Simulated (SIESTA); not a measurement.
TaF3:

```xyz
4
Lattice="3.9012 0.0000 0.0000 0.0000 3.9012 0.0000 0.0000 0.0000 3.9012" Properties=species:S:1:pos:R:3 pbc="T T T"
Ta    0.0000    0.0000    0.0000
F     0.0000    0.0000    1.9506
F     1.9506    0.0000    0.0000
F     0.0000    1.9506    0.0000
```

Base run:

| Property | Result |
| --- | --- |
| Program | SIESTA 5.4.2 |
| Functional | PBE |
| Potentials or basis | PseudoDojo 0.4 standard (PBE files) |
| Basis | DZP (energy shift 0.003 Ry; two zetas on semicore shells) |
| Grid cutoff | 800 Ry |
| Energy shift | 0.003 Ry |
| k mesh | 7 × 7 × 7 |
| Occupations | fermi-dirac, width 0.05 eV |
| Spin | no spin polarisation |

Its results: band gap on the k mesh none (metal or under the smearing width); pressure 29.2 GPa.

Problem. The run is repeated on the same cell with these changes: hubbard terms from none to Ta d U = 8 eV. What comes out?

Solution. Band gap on the k mesh none (metal or under the smearing width); pressure 32.3 GPa.

Caveats: the pressure on the cell as given is tens of GPa; short orbitals over semicore shells can move pressures by several GPa; spin-orbit coupling is left out, which moves the levels of the heavy elements; the basis of atomic orbitals isn't converged, which shifts pressures, moduli and gaps; U without spin polarisation on a metal has little footing (some runs).

Wall-clock times with 4 atoms in the input: PBE band structure, 34 s; PBE+U band structure, 2.4 min. They ran on one thread of Intel Xeon 6975P-C (Granite Rapids). This isn't a like-for-like benchmark. The hosts were shared, so the times are rough.
